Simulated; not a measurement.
**TePb2Se: single points about a listed cell**

Aim: see how energy, forces, stress and gap of TePb2Se answer to moves of single atoms, distortions that keep the symmetry, other functionals. Nothing is relaxed unless a step says so.

Program: an electronic-structure code. Level of theory: DFT PBE, scalar-relativistic, plane waves, PAW. These are calculated values, not measurements.

## 1. The system as given

It takes space group R-3m (No. 166, trigonal). The conventional cell has a = 4.494 Å, b = 4.494 Å, c = 22.005 Å, α = 90.00°, β = 90.00°, γ = 120.00°. Te (site symmetry -3m) is surrounded by 6 Pb at 3.25 Å. Around Pb (site symmetry 3m) lie 3 Se at 3.11 Å and 3 Te at 3.25 Å. Se (site symmetry -3m) has 6 Pb at 3.11 Å as nearest neighbours.

Coordinates:

```cif
data_structure
_symmetry_space_group_name_H-M 'R-3m:H'
_symmetry_Int_Tables_number 166
_cell_length_a 4.4942
_cell_length_b 4.4942
_cell_length_c 22.0050
_cell_angle_alpha 90.000
_cell_angle_beta 90.000
_cell_angle_gamma 120.000
_cell_volume 384.91
loop_
_atom_site_label
_atom_site_type_symbol
_atom_site_symmetry_multiplicity
_atom_site_Wyckoff_symbol
_atom_site_fract_x
_atom_site_fract_y
_atom_site_fract_z
_atom_site_occupancy
Te1 Te 3 b 0.33333 0.66667 0.16667 1
Pb1 Pb 6 c 0.66667 0.33333 0.07803 1
Se1 Se 3 a 0.00000 0.00000 0.00000 1
```

The structure comes from the Materials Project (structure only).

## 2. A single atom displaced

The change: atom 1 (Te) moved by 0.38 Å.

Input file input.yaml:

```yaml
crystal:
  lattice:
    - [2.2470990907, 1.2973632649, 7.3349964561]
    - [-2.2470990907, 1.2973632649, 7.3349964561]
    - [0.0, -2.5947265298, 7.3349964561]
  atoms:
    - { symbol: Te, position: [0.5331747221, 0.4283729353, 0.4992035165] }
    - { symbol: Pb, position: [0.74469737, 0.74469737, 0.74469737] }
    - { symbol: Pb, position: [0.25530263, 0.25530263, 0.25530263] }
    - { symbol: Se, position: [0.0, 0.0, 0.0] }
basis:
  ecutwfc: 420
kpoints:
  mp_grid: { grid: [9, 9, 9] }
hamiltonian:
  xc: pbe
scf:
  occupations: { method: gaussian, width: 0.05 }
output:
  forces: true
  stress: true
  eigenvalues: true
  populations: true
```

What it wrote, cut to the lines that bear on the results:

```text
Warning: RAYON_NUM_THREADS=1 ignored (pool sized by the plan → 1); use --threads N
[...]
Pseudopotentials: kind: paw
Pseudopotential: Te, paw, valence charge 16, recommended cutoff 420 eV (normal), Te.paw
Pseudopotential: Pb, paw, valence charge 14, recommended cutoff 420 eV (normal), Pb.paw
Pseudopotential: Se, paw, valence charge 16, recommended cutoff 420 eV (normal), Se.paw
Functional definition: PBE
[...]
Crystal: 4 atoms, lattice volume = 128.302 Å³
Basis set: ecut = 420 eV, 2491 PW (Γ), FFT grids on a1−a3, a2−a3, a3, exchange–correlation on 64×64×108 points (8 copies of the dense FFT grid, shifted against one another)
Bands: 36, of which v1, the nominal top of the filled ones, is band 30 counted from 1 (29 counted from 0)
Symmetry: 1 space group operations
Space group: P1 (ITA 1), of the structure as read, at distance tolerance 5.0e-5 Å
k-points: 365 of 729 (time reversal used)
[...]
SCF iter   1: F=—  HF=-36263.542831 eV  |F-HF|=—  |Δ(HF+E_count)|=         —  Δρ=1.08e-3  dr2=4.46e-3  ethr=1.77e-3  ⟨swp⟩=8.7  Hψ=58758  notcnv=0
[...]
SCF iter   7: F=-36263.539586 eV  HF=-36263.539586 eV  |F-HF|=4.59e-9  |Δ(HF+E_count)|=   1.28e-7  Δρ=2.41e-6  dr2=1.59e-8  ethr=1.67e-10  ⟨swp⟩=9.9  Hψ=62142  notcnv=0
[...]
SCF converged after 7 iterations
Free energy (F): -36263.539586 eV
[...]
E sigma→0 (E₀):  -36263.539586 eV
Fermi energy:    8.708848 eV
[...]
--- Forces (eV/Å), atoms counted from 1 ---
  atom   1  Te    -0.81848522     0.26829803     1.13772775
  atom   2  Pb     0.47761732    -0.21754702    -0.52844913
  atom   3  Pb    -0.07233812     0.03946642     0.07414939
  atom   4  Se     0.41320225    -0.09021599    -0.68349296
[...]
--- Stress (GPa, compression-positive) ---
        2.161726      -0.995324      -1.409534
       -0.995324       1.434507       0.661110
       -1.409534       0.661110       1.867079
  P = ⅓ Tr σ = 1.8211 GPa (18.211 kbar)
--- Band table (eV; the first three rows and the last of 365) ---
[...]
--- Löwdin populations: 4 sites ---
  site symbol       q [e]
     0     Te     16.1694
     1     Pb     13.6990
     2     Pb     13.6327
     3     Se     16.3869
  spilling = 0.001867 (of n_electrons = 60.000000)
```

Wall time 6.3 min (1 thread of an Arm CPU, shared host); peak memory 1.1 GiB.

Per atom:

```
atom  Löwdin electrons
 Te1             16.17
 Pb2             13.70
 Pb3             13.63
 Se4             16.39
```

Sizes of the forces (eV/Å): Te1 1.43, Pb2 0.74, Pb3 0.11, Se4 0.80.

## 3. Functional and cell changed: LDA

The change: strain xx, yy, zz, yz, xz, xy = +0.6, +0.6, +2.1, +0.0, +0.0, +0.0 %; atoms moved by 0.03 Å root mean square, at most 0.04 Å.

Input file input.yaml:

```yaml
crystal:
  lattice:
    - [2.2609861631, 1.3053809699, 7.490351681]
    - [-2.2609861631, 1.3053809699, 7.490351681]
    - [0.0, -2.6107619398, 7.490351681]
  atoms:
    - { symbol: Te, position: [0.5, 0.5, 0.5] }
    - { symbol: Pb, position: [0.7427693342, 0.7427693342, 0.7427693342] }
    - { symbol: Pb, position: [0.2572306658, 0.2572306658, 0.2572306658] }
    - { symbol: Se, position: [0.0, 0.0, 0.0] }
basis:
  ecutwfc: 420
kpoints:
  mp_grid: { grid: [9, 9, 9] }
hamiltonian:
  xc: lda
scf:
  occupations: { method: gaussian, width: 0.05 }
output:
  forces: true
  stress: true
  eigenvalues: true
  populations: true
```

What it wrote, cut to the lines that bear on the results:

```text
Warning: RAYON_NUM_THREADS=1 ignored (pool sized by the plan → 1); use --threads N
[...]
[... 4 set-up lines as earlier in the session ...]
Functional definition: SPW92
[...]
Crystal: 4 atoms, lattice volume = 132.644 Å³
Basis set: ecut = 420 eV, 2581 PW (Γ), FFT grids on a1−a3, a2−a3, a3
Bands: 36, of which v1, the nominal top of the filled ones, is band 30 counted from 1 (29 counted from 0)
Symmetry: 12 space group operations
Space group: R-3m (ITA 166), of the structure as read, at distance tolerance 5.1e-5 Å
k-points: 85 of 729
[...]
SCF iter   1: F=—  HF=-35416.704887 eV  |F-HF|=—  |Δ(HF+E_count)|=         —  Δρ=4.07e-3  dr2=1.78e-2  ethr=1.77e-3  ⟨swp⟩=8.4  Hψ=13303  notcnv=0
[...]
SCF iter   7: F=-35416.695199 eV  HF=-35416.695199 eV  |F-HF|=1.08e-8  |Δ(HF+E_count)|=   2.61e-8  Δρ=2.83e-6  dr2=1.20e-8  ethr=1.67e-10  ⟨swp⟩=4.2  Hψ=9604  notcnv=0
[...]
SCF converged after 7 iterations
Free energy (F): -35416.695199 eV
[...]
E sigma→0 (E₀):  -35416.695199 eV
Fermi energy:    7.834279 eV
[...]
--- Forces (eV/Å), atoms counted from 1 ---
  atom   1  Te    -0.00000000    -0.00000000    -0.00000000
  atom   2  Pb     0.00000000    -0.00000000     0.23644213
  atom   3  Pb    -0.00000000     0.00000000    -0.23644213
  atom   4  Se    -0.00000000     0.00000000    -0.00000000
[...]
--- Stress (GPa, compression-positive) ---
       -4.157944       0.000000       0.000000
        0.000000      -4.157944      -0.000000
        0.000000      -0.000000      -4.763832
  P = ⅓ Tr σ = -4.3599 GPa (-43.599 kbar)
--- Band table (eV; the first three rows and the last of 85) ---
[...]
--- Löwdin populations: 4 sites ---
  site symbol       q [e]
     0     Te     16.1977
     1     Pb     13.6704
     2     Pb     13.6704
     3     Se     16.3653
  spilling = 0.001603 (of n_electrons = 60.000000)
```

Wall time 61 s (1 thread of an Arm CPU, shared host); peak memory 0.55 GiB.

By site:

```
atom  Löwdin electrons
 Te1             16.20
 Pb2             13.67
 Pb3             13.67
 Se4             16.37
```

## 4. A change within the space group

Against the listed cell: strain xx, yy, zz, yz, xz, xy = +2.7, +2.7, +4.2, +0.0, +0.0, +0.0 %; atoms moved by 0.10 Å root mean square, at most 0.14 Å.

Input file input.yaml:

```yaml
crystal:
  lattice:
    - [2.3071640494, 1.332041785, 7.6410858582]
    - [-2.3071640494, 1.332041785, 7.6410858582]
    - [0.0, -2.6640835699, 7.6410858582]
  atoms:
    - { symbol: Te, position: [0.5, 0.5, 0.5] }
    - { symbol: Pb, position: [0.7382705841, 0.7382705841, 0.7382705841] }
    - { symbol: Pb, position: [0.2617294159, 0.2617294159, 0.2617294159] }
    - { symbol: Se, position: [0.0, 0.0, 0.0] }
basis:
  ecutwfc: 420
kpoints:
  mp_grid: { grid: [9, 9, 9] }
hamiltonian:
  xc: pbe
scf:
  occupations: { method: gaussian, width: 0.05 }
output:
  forces: true
  stress: true
  eigenvalues: true
  populations: true
```

What it wrote, cut to the lines that bear on the results:

```text
Warning: RAYON_NUM_THREADS=1 ignored (pool sized by the plan → 1); use --threads N
[...]
[... 5 set-up lines as earlier in the session ...]
[...]
Crystal: 4 atoms, lattice volume = 140.897 Å³
Basis set: ecut = 420 eV, 2791 PW (Γ), FFT grids on a1−a3, a2−a3, a3, exchange–correlation on 64×64×120 points (8 copies of the dense FFT grid, shifted against one another)
Bands: 36, of which v1, the nominal top of the filled ones, is band 30 counted from 1 (29 counted from 0)
[... 1 set-up line as earlier in the session ...]
Space group: R-3m (ITA 166), of the structure as read, at distance tolerance 5.2e-5 Å
k-points: 85 of 729
[...]
SCF iter   6: F=-36263.566519 eV  HF=-36263.566519 eV  |F-HF|=2.15e-8  |Δ(HF+E_count)|=   5.84e-8  Δρ=6.15e-6  dr2=6.37e-8  ethr=1.67e-10  ⟨swp⟩=7.9  Hψ=16169  notcnv=0
[...]
SCF converged after 6 iterations
Free energy (F): -36263.566519 eV
[...]
E sigma→0 (E₀):  -36263.566519 eV
Fermi energy:    7.310891 eV
[...]
--- Forces (eV/Å), atoms counted from 1 ---
  atom   1  Te    -0.00000000    -0.00000000     0.00000000
  atom   2  Pb     0.00000000     0.00000000     0.76506235
  atom   3  Pb    -0.00000000    -0.00000000    -0.76506235
  atom   4  Se    -0.00000000     0.00000000     0.00000000
[...]
--- Stress (GPa, compression-positive) ---
       -2.208939       0.000000      -0.000000
        0.000000      -2.208939      -0.000000
       -0.000000      -0.000000      -3.214083
  P = ⅓ Tr σ = -2.5440 GPa (-25.440 kbar)
--- Band table (eV; the first three rows and the last of 85) ---
[...]
--- Löwdin populations: 4 sites ---
  site symbol       q [e]
     0     Te     16.2935
     1     Pb     13.6067
     2     Pb     13.6067
     3     Se     16.4008
  spilling = 0.001537 (of n_electrons = 60.000000)
```

Wall time 63 s (1 thread of an Arm CPU, shared host); peak memory 0.58 GiB.

Site by site:

```
atom  Löwdin electrons
 Te1             16.29
 Pb2             13.61
 Pb3             13.61
 Se4             16.40
```

## 5. A change within the space group

Against the listed cell: strain xx, yy, zz, yz, xz, xy = +3.6, +3.6, +5.1, +0.0, +0.0, +0.0 %; atoms moved by 0.06 Å root mean square, at most 0.08 Å.

Input file input.yaml:

```yaml
crystal:
  lattice:
    - [2.3280845419, 1.344120237, 7.7093746752]
    - [-2.3280845419, 1.344120237, 7.7093746752]
    - [0.0, -2.6882404739, 7.7093746752]
  atoms:
    - { symbol: Te, position: [0.5, 0.5, 0.5] }
    - { symbol: Pb, position: [0.7408412984, 0.7408412984, 0.7408412984] }
    - { symbol: Pb, position: [0.2591587016, 0.2591587016, 0.2591587016] }
    - { symbol: Se, position: [0.0, 0.0, 0.0] }
basis:
  ecutwfc: 420
kpoints:
  mp_grid: { grid: [9, 9, 9] }
hamiltonian:
  xc: pbe
scf:
  occupations: { method: gaussian, width: 0.05 }
output:
  forces: true
  stress: true
  eigenvalues: true
```

What it wrote, cut to the lines that bear on the results:

```text
Warning: RAYON_NUM_THREADS=1 ignored (pool sized by the plan → 1); use --threads N
[...]
[... 5 set-up lines as earlier in the session ...]
[...]
Crystal: 4 atoms, lattice volume = 144.746 Å³
Basis set: ecut = 420 eV, 2839 PW (Γ), FFT grids on a1−a3, a2−a3, a3, exchange–correlation on 64×64×120 points (8 copies of the dense FFT grid, shifted against one another)
Bands: 36, of which v1, the nominal top of the filled ones, is band 30 counted from 1 (29 counted from 0)
[... 1 set-up line as earlier in the session ...]
Space group: R-3m (ITA 166), of the structure as read, at distance tolerance 5.3e-5 Å
k-points: 85 of 729
[...]
SCF iter   1: F=—  HF=-36263.568503 eV  |F-HF|=—  |Δ(HF+E_count)|=         —  Δρ=6.25e-4  dr2=5.27e-4  ethr=1.77e-3  ⟨swp⟩=8.4  Hψ=13258  notcnv=0
[...]
SCF iter   6: F=-36263.566226 eV  HF=-36263.566226 eV  |F-HF|=1.37e-8  |Δ(HF+E_count)|=   4.98e-7  Δρ=6.64e-6  dr2=7.50e-8  ethr=1.67e-10  ⟨swp⟩=6.4  Hψ=15239  notcnv=0
[...]
SCF converged after 6 iterations
Free energy (F): -36263.566226 eV
[...]
E sigma→0 (E₀):  -36263.566226 eV
Fermi energy:    7.005314 eV
[...]
--- Forces (eV/Å), atoms counted from 1 ---
  atom   1  Te     0.00000000    -0.00000000     0.00000000
  atom   2  Pb     0.00000000     0.00000000     0.45201964
  atom   3  Pb     0.00000000    -0.00000000    -0.45201964
  atom   4  Se    -0.00000000     0.00000000    -0.00000000
[...]
--- Stress (GPa, compression-positive) ---
       -3.207550       0.000000       0.000000
        0.000000      -3.207550      -0.000000
        0.000000      -0.000000      -3.849080
  P = ⅓ Tr σ = -3.4214 GPa (-34.214 kbar)
--- Band table (eV; the first three rows and the last of 85) ---
[...]
```

Wall time 51 s (1 thread of an Arm CPU, shared host); peak memory 0.6 GiB.

## 6. A distortion that keeps the symmetry

Against the listed cell: strain xx, yy, zz, yz, xz, xy = -1.4, -1.4, +0.1, +0.0, +0.0, +0.0 %; atoms moved by 0.03 Å root mean square, at most 0.04 Å.

Input file input.yaml:

```yaml
crystal:
  lattice:
    - [2.2158644133, 1.2793299155, 7.3430649522]
    - [-2.2158644133, 1.2793299155, 7.3430649522]
    - [0.0, -2.558659831, 7.3430649522]
  atoms:
    - { symbol: Te, position: [0.5, 0.5, 0.5] }
    - { symbol: Pb, position: [0.7427693342, 0.7427693342, 0.7427693342] }
    - { symbol: Pb, position: [0.2572306658, 0.2572306658, 0.2572306658] }
    - { symbol: Se, position: [0.0, 0.0, 0.0] }
basis:
  ecutwfc: 420
kpoints:
  mp_grid: { grid: [9, 9, 9] }
hamiltonian:
  xc: pbe
scf:
  occupations: { method: gaussian, width: 0.05 }
output:
  forces: true
  stress: true
  eigenvalues: true
```

What it wrote, cut to the lines that bear on the results:

```text
Warning: RAYON_NUM_THREADS=1 ignored (pool sized by the plan → 1); use --threads N
[...]
[... 5 set-up lines as earlier in the session ...]
[...]
Crystal: 4 atoms, lattice volume = 124.898 Å³
Basis set: ecut = 420 eV, 2443 PW (Γ), FFT grids on a1−a3, a2−a3, a3, exchange–correlation on 60×60×108 points (8 copies of the dense FFT grid, shifted against one another)
Bands: 36, of which v1, the nominal top of the filled ones, is band 30 counted from 1 (29 counted from 0)
[... 1 set-up line as earlier in the session ...]
Space group: R-3m (ITA 166), of the structure as read, at distance tolerance 5.0e-5 Å
k-points: 85 of 729
[...]
SCF iter   1: F=—  HF=-36263.734182 eV  |F-HF|=—  |Δ(HF+E_count)|=         —  Δρ=8.50e-4  dr2=2.11e-3  ethr=1.77e-3  ⟨swp⟩=8.5  Hψ=13517  notcnv=0
[...]
SCF iter   6: F=-36263.731248 eV  HF=-36263.731248 eV  |F-HF|=4.09e-8  |Δ(HF+E_count)|=   1.03e-6  Δρ=4.37e-6  dr2=3.35e-8  ethr=1.67e-10  ⟨swp⟩=6.1  Hψ=14216  notcnv=0
[...]
SCF converged after 6 iterations
Free energy (F): -36263.731248 eV
[...]
E sigma→0 (E₀):  -36263.731248 eV
Fermi energy:    9.148007 eV
[...]
--- Forces (eV/Å), atoms counted from 1 ---
  atom   1  Te    -0.00000000    -0.00000000     0.00000000
  atom   2  Pb     0.00000000     0.00000000     0.28931966
  atom   3  Pb    -0.00000000    -0.00000000    -0.28931966
  atom   4  Se    -0.00000000    -0.00000000     0.00000000
[...]
--- Stress (GPa, compression-positive) ---
        2.269104       0.000000       0.000000
        0.000000       2.269104       0.000000
        0.000000       0.000000       1.635581
  P = ⅓ Tr σ = 2.0579 GPa (20.579 kbar)
--- Band table (eV; the first three rows and the last of 85) ---
[...]
```

It took 46 s on 1 thread of an Arm CPU, shared host; peak memory 0.56 GiB.

## 7. Another functional, on a distorted cell: PBEsol

Against the listed cell: strain xx, yy, zz, yz, xz, xy = +3.6, +3.6, +3.6, +0.0, +0.0, +0.0 %.

Input file input.yaml:

```yaml
crystal:
  lattice:
    - [2.3269160504, 1.3434456081, 7.5955355302]
    - [-2.3269160504, 1.3434456081, 7.5955355302]
    - [0.0, -2.6868912161, 7.5955355302]
  atoms:
    - { symbol: Te, position: [0.5, 0.5, 0.5] }
    - { symbol: Pb, position: [0.74469737, 0.74469737, 0.74469737] }
    - { symbol: Pb, position: [0.25530263, 0.25530263, 0.25530263] }
    - { symbol: Se, position: [0.0, 0.0, 0.0] }
basis:
  ecutwfc: 420
kpoints:
  mp_grid: { grid: [9, 9, 9] }
hamiltonian:
  xc: pbesol
scf:
  occupations: { method: gaussian, width: 0.05 }
output:
  forces: true
  stress: true
  eigenvalues: true
```

What it wrote, cut to the lines that bear on the results:

```text
Warning: RAYON_NUM_THREADS=1 ignored (pool sized by the plan → 1); use --threads N
[...]
[... 4 set-up lines as earlier in the session ...]
Functional definition: PBEsol
[...]
Crystal: 4 atoms, lattice volume = 142.466 Å³
Basis set: ecut = 420 eV, 2815 PW (Γ), FFT grids on a1−a3, a2−a3, a3, exchange–correlation on 64×64×108 points (8 copies of the dense FFT grid, shifted against one another)
Bands: 36, of which v1, the nominal top of the filled ones, is band 30 counted from 1 (29 counted from 0)
[... 2 set-up lines as earlier in the session ...]
k-points: 85 of 729
[...]
SCF iter   1: F=—  HF=-35837.037011 eV  |F-HF|=—  |Δ(HF+E_count)|=         —  Δρ=2.21e-3  dr2=1.44e-2  ethr=1.77e-3  ⟨swp⟩=8.5  Hψ=13241  notcnv=0
[...]
SCF iter   7: F=-35837.029786 eV  HF=-35837.029786 eV  |F-HF|=7.27e-9  |Δ(HF+E_count)|=   2.64e-7  Δρ=3.16e-6  dr2=1.54e-8  ethr=1.67e-10  ⟨swp⟩=8.1  Hψ=12998  notcnv=0
[...]
SCF converged after 7 iterations
Free energy (F): -35837.029786 eV
[...]
E sigma→0 (E₀):  -35837.029786 eV
Fermi energy:    7.032258 eV
[...]
--- Forces (eV/Å), atoms counted from 1 ---
  atom   1  Te     0.00000000     0.00000000    -0.00000000
  atom   2  Pb     0.00000000     0.00000000     0.01172794
  atom   3  Pb     0.00000000    -0.00000000    -0.01172794
  atom   4  Se     0.00000000     0.00000000    -0.00000000
[...]
--- Stress (GPa, compression-positive) ---
       -5.136613       0.000000       0.000000
        0.000000      -5.136613       0.000000
        0.000000       0.000000      -5.095357
  P = ⅓ Tr σ = -5.1229 GPa (-51.229 kbar)
--- Band table (eV; the first three rows and the last of 85) ---
[...]
```

Run time: 54 s. Hardware: 1 thread of an Arm CPU, shared host; peak memory 0.59 GiB.

## 8. All points side by side

```
step                                             case  energy (meV/atom)  pressure (GPa)  largest force (eV/Å)  gap on the mesh (eV)
   2                          a single atom displaced               +0.0             1.8                  1.43                  0.85
   3                 functional and cell changed: LDA                n/a            -4.4                  0.24                  0.64
   4                  a change within the space group               -6.7            -2.5                  0.77                  0.83
   5                  a change within the space group               -6.7            -3.4                  0.45                  0.88
   6             a distortion that keeps the symmetry              -47.9             2.1                  0.29                  0.60
   7  another functional, on a distorted cell: PBEsol                n/a            -5.1                  0.01                  0.78
```

Energies are counted from step 2, with the smearing taken to zero. Other atoms or functionals have another zero of energy (n/a). 

What this shows: Among the distorted cells of the listed formula and level the largest force, 1.43 eV/Å, acts on Te1 in step 2. The pressure is 2.1 GPa in the smallest cell and -3.4 GPa in the largest; between them shape and moved atoms count too. Among the distorted cells of the listed formula and level the gap runs from 0.60 eV to 0.88 eV. These runs have no spin-orbit coupling; with Pb, Te it would split and shift bands.

These are semilocal Kohn-Sham gaps, which aren't the measured quantity. Such gaps usually fall short of the measured ones; spin-orbit coupling, left out here, narrows gaps with Pb, Te, so the two errors partly cancel.
